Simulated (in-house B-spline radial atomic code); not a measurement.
# Pu³²⁺: excited configurations

Wanted: excitation energies of Pu³²⁺ as differences of total energies (ΔSCF).

Program: in-house B-spline radial atomic code version 1. Level of theory: Dirac-Hartree-Fock, average of configuration, Fermi nucleus, basis-set limit. These are calculated values, not measurements, unless marked.

## (1) The system

| Property | Result |
| --- | --- |
| element | plutonium (Z = 94) |
| charge | +32 |
| electrons | 62 |
| configuration | [Kr] 4d10 4f14 5s2 |
| Hamiltonian | Dirac-Coulomb |
| nucleus | Fermi, rms radius 5.895 fm |

Outer shells as boxes (Hund's rule):

[Kr] 4d10 4f14 5s2
```
[Kr] core
4d [↑↓][↑↓][↑↓][↑↓][↑↓]
4f [↑↓][↑↓][↑↓][↑↓][↑↓][↑↓][↑↓]
5s [↑↓]
```

Input settings:

```ini
Z = 94
electrons = 62.0
configuration = [Kr] 4d10 4f14 5s2
hamiltonian = dirac
method = hf
spin_polarised = False
nucleus = fermi
rms_radius = 5.8948
mass_number = 244
atomic_mass = 244.064204401
speed_of_light = 137.035999084
```

From the earlier run of the reference: total energy -29190.029855 hartree. Levels, eight at most:

```
orbital  occupation  energy (eV)  <r> (bohr)
  4s1/2           2     -2498.30      0.3065
  4p1/2           2     -2322.81      0.3046
  4p3/2           4     -2050.18      0.3383
  4d3/2           4     -1773.22      0.3324
  4d5/2           6     -1722.39      0.3424
  4f5/2           6     -1359.85      0.3245
  4f7/2           8     -1346.27      0.3292
  5s1/2           2     -1168.19      0.5902
```

## (2) [Kr] 4d9 4f14 5s2 7s1

Settings: those of step 1 with these lines changed.

```diff
@@ -2,3 +2,3 @@
 electrons = 62.0
-configuration = [Kr] 4d10 4f14 5s2
+configuration = [Kr] 4d9 4f14 5s2 7s1
 hamiltonian = dirac
```

Results of the run (chosen fields of its result record, rounded):

```text
status: converged
iterations: 9
energy [hartree]: {"total": -29143.5495043, "kinetic": 36133.0582933, "nuclear": -73286.4668883, "coulomb": 8453.32973821, "exact_exchange": -443.470647499}
breit [hartree]: {"gaunt": 44.96578, "retardation": -4.704045, "frequency_dependence": -1.105987}
qed [hartree]: {"self_energy": 37.2155, "uehling": -9.591054, "wichmann_kroll": 0.5233695}
total_with_corrections [hartree]: -29076.2086739
orbitals [hartree, bohr; first row names the columns]:
  - ["name", "occ", "eps", "<r>"]
  - ["1s1/2", 2.0, -4546.8612, 0.013226]
  - ["2s1/2", 2.0, -893.59223, 0.05465]
  - ["2p1/2", 2.0, -862.81701, 0.044173]
  - ["2p3/2", 4.0, -705.89596, 0.054627]
  - ["3s1/2", 2.0, -257.09654, 0.14207]
  - ["3p1/2", 2.0, -243.11289, 0.13342]
  - ["3p3/2", 4.0, -206.23852, 0.152]
  - ["3d3/2", 4.0, -184.44105, 0.13118]
  - ["3d5/2", 6.0, -177.085, 0.13667]
  - ["4s1/2", 2.0, -93.299638, 0.30563]
  - ["4p1/2", 2.0, -86.816901, 0.30368]
  - ["4p3/2", 4.0, -76.722074, 0.33702]
  - ["4d3/2", 3.6, -66.642781, 0.33046]
  - ["4d5/2", 5.4, -64.755838, 0.34034]
  - ["4f5/2", 6.0, -51.438401, 0.32167]
  - ["4f7/2", 8.0, -50.931594, 0.32629]
  - ["5s1/2", 2.0, -43.851771, 0.58482]
  - ["7s1/2", 1.0, -17.414917, 1.4319]
sum_r [bohr^k]: {"-1": 779.8211, "1": 15.68236, "2": 7.276113}
energy_minus_base [hartree]: 46.4803504
energy_minus_base_with_corrections [hartree]: 46.442992
```

Wall time 0.76 s (1 thread, shared host).

energy_minus_base is the energy less that of the reference run.

Radial density 4πr²n(r) and radial functions P(r) = rR(r):

```
r (bohr)      4πr²n    4d5/2    7s1/2
 0.00146      41.11   0.0001   0.1081
 0.00224      66.38   0.0004   0.1339
 0.00345      99.28   0.0013   0.1561
 0.00529      131.4   0.0042   0.1628
 0.00811      147.3   0.0134   0.1354
  0.0125      137.6   0.0413   0.0507
  0.0191      129.0   0.1168  -0.0904
  0.0293      160.6   0.2995  -0.2259
  0.0450      179.6   0.6523  -0.1935
  0.0691      145.5   1.0847   0.1104
   0.106      173.2   1.0837   0.3387
   0.163      133.2  -0.0280  -0.0856
   0.250      117.6  -1.6113  -0.4374
   0.383      85.74  -1.7647   0.3865
   0.588      16.80  -0.6622   0.1704
   0.903      1.524  -0.0670  -0.7039
    1.39      1.013  -0.0010   1.0048
    2.13     0.2144   0.0000   0.4630
    3.27  0.0001077   0.0000   0.0104
    5.01  2.657e-10   0.0000   0.0000
```

On the record's full grid the radial density has clear maxima near r = 0.0081, 0.045, 0.11, 0.31, 1.4 bohr.

X-ray form factor of the spherical density:

| sinθ/λ (1/Å) | f (electrons) |
| --- | --- |
| 0 | 62.000 |
| 0.1 | 61.476 |
| 0.2 | 60.037 |
| 0.3 | 57.974 |
| 0.4 | 55.534 |
| 0.6 | 49.865 |
| 0.8 | 43.423 |
| 1 | 37.069 |
| 1.4 | 26.835 |
| 1.8 | 20.262 |
| 2.5 | 14.709 |
| 4 | 9.029 |
| 6 | 5.298 |

## (3) Run with [Kr] 4d10 4f13 5s2 6s1

Settings: those of step 2 with these lines changed.

```diff
@@ -2,3 +2,3 @@
 electrons = 62.0
-configuration = [Kr] 4d9 4f14 5s2 7s1
+configuration = [Kr] 4d10 4f13 5s2 6s1
 hamiltonian = dirac
```

Result record:

```text
status: converged
iterations: 9
energy [hartree]: {"total": -29166.4980905, "kinetic": 36160.5135796, "nuclear": -73357.7850544, "coulomb": 8475.34871712, "exact_exchange": -444.575332864}
breit [hartree]: {"gaunt": 45.03325, "retardation": -4.714445, "frequency_dependence": -1.10612}
qed [hartree]: {"self_energy": 37.22582, "uehling": -9.593137, "wichmann_kroll": 0.5234751}
total_with_corrections [hartree]: -29099.0919502
orbitals [hartree, bohr; first row names the columns]:
  - ["name", "occ", "eps", "<r>"]
  - ["1s1/2", 2.0, -4546.1315, 0.013226]
  - ["2s1/2", 2.0, -892.99197, 0.054657]
  - ["2p1/2", 2.0, -862.17813, 0.04418]
  - ["2p3/2", 4.0, -705.29853, 0.054638]
  - ["3s1/2", 2.0, -256.78289, 0.1421]
  - ["3p1/2", 2.0, -242.77322, 0.13346]
  - ["3p3/2", 4.0, -205.92504, 0.15205]
  - ["3d3/2", 4.0, -184.09138, 0.13109]
  - ["3d5/2", 6.0, -176.74676, 0.13656]
  - ["4s1/2", 2.0, -93.071507, 0.30558]
  - ["4p1/2", 2.0, -86.604039, 0.30365]
  - ["4p3/2", 4.0, -76.500938, 0.33696]
  - ["4d3/2", 4.0, -66.310191, 0.33063]
  - ["4d5/2", 6.0, -64.420142, 0.34053]
  - ["4f5/2", 5.5714, -51.210836, 0.32152]
  - ["4f7/2", 7.4286, -50.702825, 0.32614]
  - ["5s1/2", 2.0, -43.597902, 0.58521]
  - ["6s1/2", 1.0, -25.989681, 0.9657]
sum_r [bohr^k]: {"-1": 780.5799, "1": 15.22794, "2": 6.041924}
energy_minus_base [hartree]: 23.5317641
energy_minus_base_with_corrections [hartree]: 23.5597157
```

Wall time 0.71 s (1 thread, shared host).

## (4) Configuration [Kr] 4d9 4f14 5s2 5f1

Settings: those of step 3 with these lines changed.

```diff
@@ -2,3 +2,3 @@
 electrons = 62.0
-configuration = [Kr] 4d10 4f13 5s2 6s1
+configuration = [Kr] 4d9 4f14 5s2 5f1
 hamiltonian = dirac
```

Result record:

```text
status: converged
iterations: 9
energy [hartree]: {"total": -29153.6967353, "kinetic": 36139.8078783, "nuclear": -73344.2572248, "coulomb": 8494.51967886, "exact_exchange": -443.767067713}
breit [hartree]: {"gaunt": 44.95893, "retardation": -4.703733, "frequency_dependence": -1.106063}
qed [hartree]: {"self_energy": 37.20184, "uehling": -9.587574, "wichmann_kroll": 0.5231906}
total_with_corrections [hartree]: -29086.3728945
orbitals [hartree, bohr; first row names the columns]:
  - ["name", "occ", "eps", "<r>"]
  - ["1s1/2", 2.0, -4546.1955, 0.013226]
  - ["2s1/2", 2.0, -892.88308, 0.05465]
  - ["2p1/2", 2.0, -862.1201, 0.044172]
  - ["2p3/2", 4.0, -705.1908, 0.054626]
  - ["3s1/2", 2.0, -256.37054, 0.14208]
  - ["3p1/2", 2.0, -242.39231, 0.13342]
  - ["3p3/2", 4.0, -205.52227, 0.15202]
  - ["3d3/2", 4.0, -183.72382, 0.13119]
  - ["3d5/2", 6.0, -176.36813, 0.13668]
  - ["4s1/2", 2.0, -92.636639, 0.30581]
  - ["4p1/2", 2.0, -86.159797, 0.30385]
  - ["4p3/2", 4.0, -76.079464, 0.33727]
  - ["4d3/2", 3.6, -66.000049, 0.33079]
  - ["4d5/2", 5.4, -64.117069, 0.3407]
  - ["4f5/2", 6.0, -50.794944, 0.32219]
  - ["4f7/2", 8.0, -50.290075, 0.32683]
  - ["5s1/2", 2.0, -43.329983, 0.58678]
  - ["5f5/2", 0.42857, -27.65521, 0.71974]
  - ["5f7/2", 0.57143, -27.508547, 0.72443]
sum_r [bohr^k]: {"-1": 780.4359, "1": 14.98936, "2": 5.603964}
energy_minus_base [hartree]: 36.3331193
energy_minus_base_with_corrections [hartree]: 36.2787714
```

It took 0.75 s on 1 thread, shared host.

## (5) Configuration [Kr] 4d10 4f13 5s2 7s1

Settings: those of step 4 with these lines changed.

```diff
@@ -2,3 +2,3 @@
 electrons = 62.0
-configuration = [Kr] 4d9 4f14 5s2 5f1
+configuration = [Kr] 4d10 4f13 5s2 7s1
 hamiltonian = dirac
```

Result record:

```text
status: converged
iterations: 9
energy [hartree]: {"total": -29157.9273764, "kinetic": 36149.5935607, "nuclear": -73317.3936303, "coulomb": 8454.26274689, "exact_exchange": -444.390053642}
breit [hartree]: {"gaunt": 45.02324, "retardation": -4.713147, "frequency_dependence": -1.106322}
qed [hartree]: {"self_energy": 37.21629, "uehling": -9.590629, "wichmann_kroll": 0.5233467}
total_with_corrections [hartree]: -29090.5373232
orbitals [hartree, bohr; first row names the columns]:
  - ["name", "occ", "eps", "<r>"]
  - ["1s1/2", 2.0, -4546.5256, 0.013226]
  - ["2s1/2", 2.0, -893.36259, 0.054657]
  - ["2p1/2", 2.0, -862.55597, 0.044179]
  - ["2p3/2", 4.0, -705.67236, 0.054637]
  - ["3s1/2", 2.0, -257.13343, 0.1421]
  - ["3p1/2", 2.0, -243.12938, 0.13345]
  - ["3p3/2", 4.0, -206.2783, 0.15204]
  - ["3d3/2", 4.0, -184.44875, 0.13108]
  - ["3d5/2", 6.0, -177.10323, 0.13655]
  - ["4s1/2", 2.0, -93.396651, 0.30556]
  - ["4p1/2", 2.0, -86.935562, 0.3036]
  - ["4p3/2", 4.0, -76.827485, 0.33687]
  - ["4d3/2", 4.0, -66.639166, 0.33051]
  - ["4d5/2", 6.0, -64.747622, 0.3404]
  - ["4f5/2", 5.5714, -51.541711, 0.32134]
  - ["4f7/2", 7.4286, -51.033079, 0.32596]
  - ["5s1/2", 2.0, -43.863011, 0.58468]
  - ["7s1/2", 1.0, -17.417089, 1.4317]
sum_r [bohr^k]: {"-1": 780.1501, "1": 15.68863, "2": 7.279367}
energy_minus_base [hartree]: 32.1024783
energy_minus_base_with_corrections [hartree]: 32.1143427
```

Run time: 0.74 s. Hardware: 1 thread, shared host.

## (6) Configuration [Kr] 4d10 4f13 5s2 7g1

Settings: those of step 5 with these lines changed.

```diff
@@ -2,3 +2,3 @@
 electrons = 62.0
-configuration = [Kr] 4d10 4f13 5s2 7s1
+configuration = [Kr] 4d10 4f13 5s2 7g1
 hamiltonian = dirac
```

Result record:

```text
status: converged
iterations: 9
energy [hartree]: {"total": -29152.1703714, "kinetic": 36140.8886139, "nuclear": -73294.7073382, "coulomb": 8445.99172212, "exact_exchange": -444.34336918}
breit [hartree]: {"gaunt": 45.01119, "retardation": -4.711707, "frequency_dependence": -1.106544}
qed [hartree]: {"self_energy": 37.20449, "uehling": -9.587539, "wichmann_kroll": 0.5231885}
total_with_corrections [hartree]: -29084.8000392
orbitals [hartree, bohr; first row names the columns]:
  - ["name", "occ", "eps", "<r>"]
  - ["1s1/2", 2.0, -4546.723, 0.013226]
  - ["2s1/2", 2.0, -893.52953, 0.054656]
  - ["2p1/2", 2.0, -862.73213, 0.044179]
  - ["2p3/2", 4.0, -705.84307, 0.054636]
  - ["3s1/2", 2.0, -257.27126, 0.1421]
  - ["3p1/2", 2.0, -243.27417, 0.13345]
  - ["3p3/2", 4.0, -206.41853, 0.15203]
  - ["3d3/2", 4.0, -184.59503, 0.13107]
  - ["3d5/2", 6.0, -177.24807, 0.13654]
  - ["4s1/2", 2.0, -93.50772, 0.30557]
  - ["4p1/2", 2.0, -87.053059, 0.30358]
  - ["4p3/2", 4.0, -76.943178, 0.33685]
  - ["4d3/2", 4.0, -66.75781, 0.33048]
  - ["4d5/2", 6.0, -64.865718, 0.34037]
  - ["4f5/2", 5.5714, -51.662769, 0.3213]
  - ["4f7/2", 7.4286, -51.153796, 0.32591]
  - ["5s1/2", 2.0, -43.966062, 0.58486]
  - ["7g7/2", 0.44444, -11.664611, 1.8016]
  - ["7g9/2", 0.55556, -11.656115, 1.8037]
sum_r [bohr^k]: {"-1": 779.9087, "1": 16.05886, "2": 8.705262}
energy_minus_base [hartree]: 37.8594833
energy_minus_base_with_corrections [hartree]: 37.8516267
```

Run time: 0.97 s. Hardware: 1 thread, shared host.

## (7) The excitation energies

| net move | configuration | energy above the reference (eV) | with Breit, QED, recoil (eV) | largest <r> (bohr) |
| --- | --- | --- | --- | --- |
| 4f → 6s | [Kr] 4d10 4f13 5s2 6s1 | 640.33 | 641.09 | 0.966 |
| 4f → 7s | [Kr] 4d10 4f13 5s2 7s1 | 873.55 | 873.88 | 1.43 |
| 4d → 5f | [Kr] 4d9 4f14 5s2 5f1 | 988.67 | 987.20 | 0.724 |
| 4f → 7g | [Kr] 4d10 4f13 5s2 7g1 | 1030.21 | 1030.00 | 1.80 |
| 4d → 7s | [Kr] 4d9 4f14 5s2 7s1 | 1264.79 | 1263.78 | 1.43 |

Quantum defects of the promoted electron, δ = n − ζ/√(−2ε) with ζ = 33 and ε its orbital energy in hartree:

| promotion | δ |
| --- | --- |
| 4f → 6s | 1.423 |
| 4f → 7s | 1.409 |
| 4f → 7g | 0.166 |
| 4d → 7s | 1.408 |

**Reading.** The energies run from 640.33 eV (4f → 6s) to 1264.79 eV (4d → 7s). 1 of them lies more than 2 % above the ionisation threshold that Koopmans' theorem gives (1168.19 eV), where such states can decay by emitting an electron. Of those tabulated, the defect is largest for 6s (1.42) and least for 7g (0.17). These are averages over configurations, without correlation, not spectroscopic levels.
